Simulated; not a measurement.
# W: sliding across a plane

The task, for W: slide the crystal rigidly across a (0 0 1) plane.

Computed with an electronic-structure code (DFT r2SCAN, scalar-relativistic, plane waves, PAW, unless a step's input says otherwise).

### Step 1. The starting structure

The structure is cubic, space group Fm-3m (No. 225). Conventional cell: a = 4.060 Å, b = 4.060 Å, c = 4.060 Å, α = 90.00°, β = 90.00°, γ = 90.00°. Around W (site symmetry m-3m) lie 12 W at 2.87 Å.

As a file:

```xyz
6
Lattice="-2.0300 -2.0300 0.0000 2.0300 -2.0300 0.0000 0.0000 0.0000 12.1800" Properties=species:S:1:pos:R:3 pbc="T T T"
W     0.0000    0.0000    0.0000
W     0.0000   -2.0300    2.0300
W     0.0000    0.0000    4.0600
W     0.0000   -2.0300    6.0900
W     0.0000    0.0000    8.1200
W     0.0000   -2.0300   10.1500
```

No relaxation comes first: the listed cell is the starting point.

### Step 2. The reference cell

The cell is repeated 6 times, 6 atoms in all. Reference values: F = -62380.3888 eV; pressure -8.96 GPa; largest force 0.000 eV/Å; gap on the mesh none (metal). It was computed beforehand with the settings of the runs below.

### Step 3. Next: sliding across a plane

The cut lies on the cell's a–b face, a (0 0 1) plane of area 8.24 Å², between layers 2.03 Å apart (W below, W above); the cell is 12.2 Å thick. Vector c is tilted by f times 1·a − 1·b (length 4.060 Å) with the atoms' Cartesian places fixed: one unrelaxed fault per cell.

### Step 4. f = 0.167

input.yaml reads:

```yaml
crystal:
  lattice:
    - [-2.03, -2.03, 0.0]
    - [2.03, -2.03, 0.0]
    - [-0.676802, 0.0, 12.18]
  atoms:
    - { symbol: W, position: [-0.152805555, 0.152805555, 0.91665] }
    - { symbol: W, position: [0.4861111117, 0.5138888883, 0.0833166667] }
    - { symbol: W, position: [-0.0416722217, 0.0416722217, 0.2499833333] }
    - { symbol: W, position: [0.430544445, 0.569455555, 0.41665] }
    - { symbol: W, position: [-0.0972388883, 0.0972388883, 0.5833166667] }
    - { symbol: W, position: [0.3749777783, 0.6250222217, 0.7499833333] }
basis:
  ecutwfc: 500
kpoints:
  mp_grid: { grid: [16, 16, 4] }
hamiltonian:
  xc: r2scan
scf:
  occupations: { method: gaussian, width: 0.15 }
output:
  forces: true
  stress: true
  eigenvalues: true
```

Run with:

```bash
$ dft run input.yaml --threads 2 --pin off --max-ram 5120MiB --backend cpu --events-out ev --progress --plain --runs-dir out
```

What it wrote, shortened:

```text
Warning: RAYON_NUM_THREADS=2 ignored (pool sized by the plan → 2); use --threads N
[...]
Pseudopotentials: kind: paw
Pseudopotential: W, paw, valence charge 14, recommended cutoff 500 eV (meta_gga), W.paw
Functional definition: r2SCAN
[...]
Crystal: 6 atoms, lattice volume = 100.385 Å³
Basis set: ecut = 500 eV, 2575 PW (Γ), exchange–correlation on 96×96×360 points (64 copies of the dense FFT grid, shifted against one another)
Bands: 51, of which v1, the nominal top of the filled ones, is band 42 counted from 1 (41 counted from 0)
Symmetry: 4 space group operations
Space group: C2/m (ITA 12), of the structure as read, at distance tolerance 4.6e-5 Å
k-points: 282 of 1024
[...]
SCF iter   1: F=—  HF=-62380.040588 eV  |F-HF|=—  |Δ(HF+E_count)|=         —  Δρ=7.27e-3  dr2=3.71e-2  dr2_τ=2.52e-1  ethr=1.77e-3  ⟨swp⟩=4.3  Hψ=52955  notcnv=0
[...]
SCF iter   8: F=-62380.118964 eV  HF=-62380.118964 eV  |F-HF|=3.29e-9  |Δ(HF+E_count)|=  9.90e-10  Δρ=1.73e-6  dr2=6.73e-9  dr2_τ=3.55e-10  ethr=1.19e-10  ⟨swp⟩=9.5  Hψ=52118  notcnv=0
[...]
SCF converged after 8 iterations
Free energy (F): -62380.118964 eV
[...]
E sigma→0 (E₀):  -62380.083125 eV
Entropy (-TS):   -0.071677 eV (-11.946 meV/atom)
Fermi energy:    20.736968 eV
[...]
--- Forces (eV/Å), atoms counted from 1 ---
  atom   1  W     -1.89065523     0.00000000    -0.36309936
  atom   2  W      1.89065523    -0.00000000     0.36309936
  atom   3  W     -0.18752587     0.00000000     0.55802658
  atom   4  W     -0.16939865    -0.00000000     0.16273126
  atom   5  W      0.16939865     0.00000000    -0.16273126
  atom   6  W      0.18752587    -0.00000000    -0.55802658
[...]
--- Stress (GPa, compression-positive) ---
       -8.512836      -0.000000       1.827195
       -0.000000      -7.363735       0.000000
        1.827195       0.000000      -1.902705
  P = ⅓ Tr σ = -5.9264 GPa (-59.264 kbar)
--- Band table (eV; the first three rows and the last of 282) ---
[...]
```

Run time: 28 s. Hardware: 2 threads of AMD EPYC 9R45 (Zen 5), shared host; peak memory 1.4 GiB.

### Step 5. At f = 0.333

input.yaml reads:

```yaml
crystal:
  lattice:
    - [-2.03, -2.03, 0.0]
    - [2.03, -2.03, 0.0]
    - [-1.353198, 0.0, 12.18]
  atoms:
    - { symbol: W, position: [-0.305519445, 0.305519445, 0.91665] }
    - { symbol: W, position: [0.472230555, 0.527769445, 0.0833166667] }
    - { symbol: W, position: [-0.083319445, 0.083319445, 0.2499833333] }
    - { symbol: W, position: [0.361130555, 0.638869445, 0.41665] }
    - { symbol: W, position: [-0.194419445, 0.194419445, 0.5833166667] }
    - { symbol: W, position: [0.250030555, 0.749969445, 0.7499833333] }
basis:
  ecutwfc: 500
kpoints:
  mp_grid: { grid: [16, 16, 4] }
hamiltonian:
  xc: r2scan
scf:
  occupations: { method: gaussian, width: 0.15 }
output:
  forces: true
  stress: true
  eigenvalues: true
```

Run with:

```bash
$ dft run input.yaml --threads 2 --pin off --max-ram 5120MiB --backend cpu --events-out ev --progress --plain --runs-dir out
```

What it wrote, shortened:

```text
[...]
SCF converged after 8 iterations
Free energy (F): -62378.426446 eV
[...]
E sigma→0 (E₀):  -62378.388564 eV
Entropy (-TS):   -0.075764 eV (-12.627 meV/atom)
Fermi energy:    20.734384 eV
[...]
--- Forces (eV/Å), atoms counted from 1 ---
  atom   1  W     -2.77458504     0.00000000    -5.91460967
  atom   2  W      2.77458504    -0.00000000     5.91460967
  atom   3  W     -0.01984654    -0.00000000     0.54934180
  atom   4  W     -0.15839962     0.00000000     0.05667754
  atom   5  W      0.15839962    -0.00000000    -0.05667754
  atom   6  W      0.01984654     0.00000000    -0.54934180
[...]
--- Stress (GPa, compression-positive) ---
       -5.491337      -0.000000       7.611962
       -0.000000      -7.044758       0.000000
        7.611964       0.000000      14.098495
  P = ⅓ Tr σ = 0.5208 GPa (5.208 kbar)
--- Band table (eV; the first three rows and the last of 282) ---
[...]
```

Wall time 28 s (2 threads of AMD EPYC 9R45 (Zen 5), shared host); peak memory 1.5 GiB.

### Step 6. f = 0.500

input.yaml reads:

```yaml
crystal:
  lattice:
    - [-2.03, -2.03, 0.0]
    - [2.03, -2.03, 0.0]
    - [-2.03, 0.0, 12.18]
  atoms:
    - { symbol: W, position: [-0.458325, 0.458325, 0.91665] }
    - { symbol: W, position: [0.4583416667, 0.5416583333, 0.0833166667] }
    - { symbol: W, position: [-0.1249916667, 0.1249916667, 0.2499833333] }
    - { symbol: W, position: [0.291675, 0.708325, 0.41665] }
    - { symbol: W, position: [-0.2916583333, 0.2916583333, 0.5833166667] }
    - { symbol: W, position: [0.1250083333, 0.8749916667, 0.7499833333] }
basis:
  ecutwfc: 500
kpoints:
  mp_grid: { grid: [16, 16, 4] }
hamiltonian:
  xc: r2scan
scf:
  occupations: { method: gaussian, width: 0.15 }
output:
  forces: true
  stress: true
  eigenvalues: true
```

Run with:

```bash
$ dft run input.yaml --threads 2 --pin off --max-ram 5120MiB --backend cpu --events-out ev --progress --plain --runs-dir out
```

What it wrote, shortened:

```text
[...]
SCF converged after 9 iterations
Free energy (F): -62377.254024 eV
[...]
E sigma→0 (E₀):  -62377.217148 eV
Entropy (-TS):   -0.073751 eV (-12.292 meV/atom)
Fermi energy:    20.645717 eV
[...]
--- Forces (eV/Å), atoms counted from 1 ---
  atom   1  W     -0.00543760     0.00000000   -10.26350985
  atom   2  W      0.00543760     0.00000000    10.26350985
  atom   3  W     -0.00176910     0.00000000    -0.11350448
  atom   4  W      0.00133162     0.00000000     0.08001349
  atom   5  W     -0.00133162     0.00000000    -0.08001349
  atom   6  W      0.00176910     0.00000000     0.11350448
[...]
--- Stress (GPa, compression-positive) ---
       -4.824394       0.000000       0.007714
        0.000000      -4.815539       0.000000
        0.007714       0.000000      25.318473
  P = ⅓ Tr σ = 5.2262 GPa (52.262 kbar)
--- Band table (eV; the first three rows and the last of 282) ---
[...]
```

Run time: 28 s. Hardware: 2 threads of AMD EPYC 9R45 (Zen 5), shared host; peak memory 1.5 GiB.

### Step 7. Point f = 0.083

input.yaml reads:

```yaml
crystal:
  lattice:
    - [-2.03, -2.03, 0.0]
    - [2.03, -2.03, 0.0]
    - [-0.338198, 0.0, 12.18]
  atoms:
    - { symbol: W, position: [-0.076356945, 0.076356945, 0.91665] }
    - { symbol: W, position: [0.4930597217, 0.5069402783, 0.0833166667] }
    - { symbol: W, position: [-0.0208236117, 0.0208236117, 0.2499833333] }
    - { symbol: W, position: [0.465293055, 0.534706945, 0.41665] }
    - { symbol: W, position: [-0.0485902783, 0.0485902783, 0.5833166667] }
    - { symbol: W, position: [0.4375263883, 0.5624736117, 0.7499833333] }
basis:
  ecutwfc: 500
kpoints:
  mp_grid: { grid: [16, 16, 4] }
hamiltonian:
  xc: r2scan
scf:
  occupations: { method: gaussian, width: 0.15 }
output:
  forces: true
  stress: true
  eigenvalues: true
```

Run with:

```bash
$ dft run input.yaml --threads 2 --pin off --max-ram 5120MiB --backend cpu --events-out ev --progress --plain --runs-dir out
```

What it wrote, shortened:

```text
Warning: RAYON_NUM_THREADS=2 ignored (pool sized by the plan → 2); use --threads N
[...]
[... 3 set-up lines as earlier in the session ...]
[...]
Crystal: 6 atoms, lattice volume = 100.385 Å³
Basis set: ecut = 500 eV, 2573 PW (Γ), exchange–correlation on 96×96×360 points (64 copies of the dense FFT grid, shifted against one another)
Bands: 51, of which v1, the nominal top of the filled ones, is band 42 counted from 1 (41 counted from 0)
[... 2 set-up lines as earlier in the session ...]
k-points: 282 of 1024
[...]
SCF iter   1: F=—  HF=-62380.322247 eV  |F-HF|=—  |Δ(HF+E_count)|=         —  Δρ=7.11e-3  dr2=4.80e-2  dr2_τ=2.44e-1  ethr=1.77e-3  ⟨swp⟩=4.3  Hψ=52667  notcnv=0
[...]
SCF iter   8: F=-62380.394539 eV  HF=-62380.394539 eV  |F-HF|=7.69e-9  |Δ(HF+E_count)|=   1.40e-8  Δρ=2.37e-6  dr2=1.14e-8  dr2_τ=1.02e-9  ethr=1.19e-10  ⟨swp⟩=9.0  Hψ=51291  notcnv=0
[...]
SCF converged after 8 iterations
Free energy (F): -62380.394539 eV
[...]
E sigma→0 (E₀):  -62380.356906 eV
Entropy (-TS):   -0.075266 eV (-12.544 meV/atom)
Fermi energy:    20.718130 eV
[...]
--- Forces (eV/Å), atoms counted from 1 ---
  atom   1  W     -0.54924283     0.00000000     0.30546416
  atom   2  W      0.54924283     0.00000000    -0.30546416
  atom   3  W     -0.24360861     0.00000000     0.17893283
  atom   4  W     -0.11846633     0.00000000     0.06686408
  atom   5  W      0.11846633     0.00000000    -0.06686408
  atom   6  W      0.24360861     0.00000000    -0.17893283
[...]
--- Stress (GPa, compression-positive) ---
       -9.279800       0.000000      -2.315663
        0.000000      -7.401152       0.000000
       -2.315663       0.000000      -7.768504
  P = ⅓ Tr σ = -8.1498 GPa (-81.498 kbar)
--- Band table (eV; the first three rows and the last of 282) ---
[...]
```

Run time: 26 s. Hardware: 2 threads of AMD EPYC 9R45 (Zen 5), shared host; peak memory 1.5 GiB.

### Step 8. At f = 0.250

input.yaml reads:

```yaml
crystal:
  lattice:
    - [-2.03, -2.03, 0.0]
    - [2.03, -2.03, 0.0]
    - [-1.015, 0.0, 12.18]
  atoms:
    - { symbol: W, position: [-0.2291625, 0.2291625, 0.91665] }
    - { symbol: W, position: [0.4791708333, 0.5208291667, 0.0833166667] }
    - { symbol: W, position: [-0.0624958333, 0.0624958333, 0.2499833333] }
    - { symbol: W, position: [0.3958375, 0.6041625, 0.41665] }
    - { symbol: W, position: [-0.1458291667, 0.1458291667, 0.5833166667] }
    - { symbol: W, position: [0.3125041667, 0.6874958333, 0.7499833333] }
basis:
  ecutwfc: 500
kpoints:
  mp_grid: { grid: [16, 16, 4] }
hamiltonian:
  xc: r2scan
scf:
  occupations: { method: gaussian, width: 0.15 }
output:
  forces: true
  stress: true
  eigenvalues: true
```

Run with:

```bash
$ dft run input.yaml --threads 2 --pin off --max-ram 5120MiB --backend cpu --events-out ev --progress --plain --runs-dir out
```

What it wrote, shortened:

```text
Warning: RAYON_NUM_THREADS=2 ignored (pool sized by the plan → 2); use --threads N
[...]
[... 3 set-up lines as earlier in the session ...]
[...]
Crystal: 6 atoms, lattice volume = 100.385 Å³
Basis set: ecut = 500 eV, 2581 PW (Γ), exchange–correlation on 96×96×360 points (64 copies of the dense FFT grid, shifted against one another)
Bands: 51, of which v1, the nominal top of the filled ones, is band 42 counted from 1 (41 counted from 0)
[... 2 set-up lines as earlier in the session ...]
k-points: 282 of 1024
[...]
SCF iter   1: F=—  HF=-62379.281672 eV  |F-HF|=—  |Δ(HF+E_count)|=         —  Δρ=7.40e-3  dr2=4.62e-2  dr2_τ=2.63e-1  ethr=1.77e-3  ⟨swp⟩=4.3  Hψ=53132  notcnv=0
[...]
SCF iter   9: F=-62379.367243 eV  HF=-62379.367243 eV  |F-HF|=3.26e-9  |Δ(HF+E_count)|=   3.77e-9  Δρ=7.91e-7  dr2=4.03e-9  dr2_τ=1.18e-10  ethr=1.19e-10  ⟨swp⟩=9.7  Hψ=49810  notcnv=0
[...]
SCF converged after 9 iterations
Free energy (F): -62379.367243 eV
[...]
E sigma→0 (E₀):  -62379.328358 eV
Entropy (-TS):   -0.077771 eV (-12.962 meV/atom)
Fermi energy:    20.748490 eV
[...]
--- Forces (eV/Å), atoms counted from 1 ---
  atom   1  W     -2.96226695     0.00000000    -2.75999478
  atom   2  W      2.96226695     0.00000000     2.75999478
  atom   3  W     -0.07428818     0.00000000     0.77164796
  atom   4  W     -0.20310500     0.00000000     0.13534606
  atom   5  W      0.20310500     0.00000000    -0.13534606
  atom   6  W      0.07428818     0.00000000    -0.77164796
[...]
--- Stress (GPa, compression-positive) ---
       -7.042412       0.000000       6.710529
        0.000000      -7.680408       0.000000
        6.710528       0.000000       6.656536
  P = ⅓ Tr σ = -2.6888 GPa (-26.888 kbar)
--- Band table (eV; the first three rows and the last of 282) ---
[...]
```

It took 26 s on 2 threads of AMD EPYC 9R45 (Zen 5), shared host; peak memory 1.5 GiB.

### Step 9. Point f = 0.417

input.yaml reads:

```yaml
crystal:
  lattice:
    - [-2.03, -2.03, 0.0]
    - [2.03, -2.03, 0.0]
    - [-1.691802, 0.0, 12.18]
  atoms:
    - { symbol: W, position: [-0.381968055, 0.381968055, 0.91665] }
    - { symbol: W, position: [0.465281945, 0.534718055, 0.0833166667] }
    - { symbol: W, position: [-0.104168055, 0.104168055, 0.2499833333] }
    - { symbol: W, position: [0.326381945, 0.673618055, 0.41665] }
    - { symbol: W, position: [-0.243068055, 0.243068055, 0.5833166667] }
    - { symbol: W, position: [0.187481945, 0.812518055, 0.7499833333] }
basis:
  ecutwfc: 500
kpoints:
  mp_grid: { grid: [16, 16, 4] }
hamiltonian:
  xc: r2scan
scf:
  occupations: { method: gaussian, width: 0.15 }
output:
  forces: true
  stress: true
  eigenvalues: true
```

Run with:

```bash
$ dft run input.yaml --threads 2 --pin off --max-ram 5120MiB --backend cpu --events-out ev --progress --plain --runs-dir out
```

What it wrote, shortened:

```text
[...]
SCF converged after 9 iterations
Free energy (F): -62377.618289 eV
[...]
E sigma→0 (E₀):  -62377.581713 eV
Entropy (-TS):   -0.073151 eV (-12.192 meV/atom)
Fermi energy:    20.685523 eV
[...]
--- Forces (eV/Å), atoms counted from 1 ---
  atom   1  W     -1.97757196     0.00000000    -8.82451280
  atom   2  W      1.97757196     0.00000000     8.82451280
  atom   3  W      0.04448146     0.00000000     0.13628218
  atom   4  W     -0.11876247     0.00000000     0.07786550
  atom   5  W      0.11876247     0.00000000    -0.07786550
  atom   6  W     -0.04448146     0.00000000    -0.13628218
[...]
--- Stress (GPa, compression-positive) ---
       -4.942650       0.000000       6.130425
        0.000000      -5.768063       0.000000
        6.130425       0.000000      21.662753
  P = ⅓ Tr σ = 3.6507 GPa (36.507 kbar)
--- Band table (eV; the first three rows and the last of 282) ---
[...]
```

Wall time 27 s (2 threads of AMD EPYC 9R45 (Zen 5), shared host); peak memory 1.5 GiB.

### Step 10. The scan collected

The scan, with free energies counted from the undisturbed cell:

```
    f  γ (mJ/m²)  shear traction (GPa)
0.000          0                   0.0
0.083        -11                   3.8
0.167        525                  30.1
0.250       1986                  53.3
0.333       3815                  51.9
0.417       5386                  38.2
0.500       6094                   0.1
```

Not run, since symmetry makes them alike: 0.667 repeats 0.333, 0.833 repeats 0.167, 0.583 repeats 0.417, 0.750 repeats 0.250, 0.917 repeats 0.083. Energy, pressure and gap are the same there.

### Step 11. What came out

| quantity | value |
| --- | --- |
| highest fault energy sampled | 6094 mJ/m² at f = 0.500 |
| largest shear traction sampled | 53.3 GPa |

In words: Of the points run, the one at f = 0.500 is highest, 6094 mJ/m². The values are for rigid blocks: relaxation normal to the plane would bring them down. Spin-orbit coupling is left out for W.
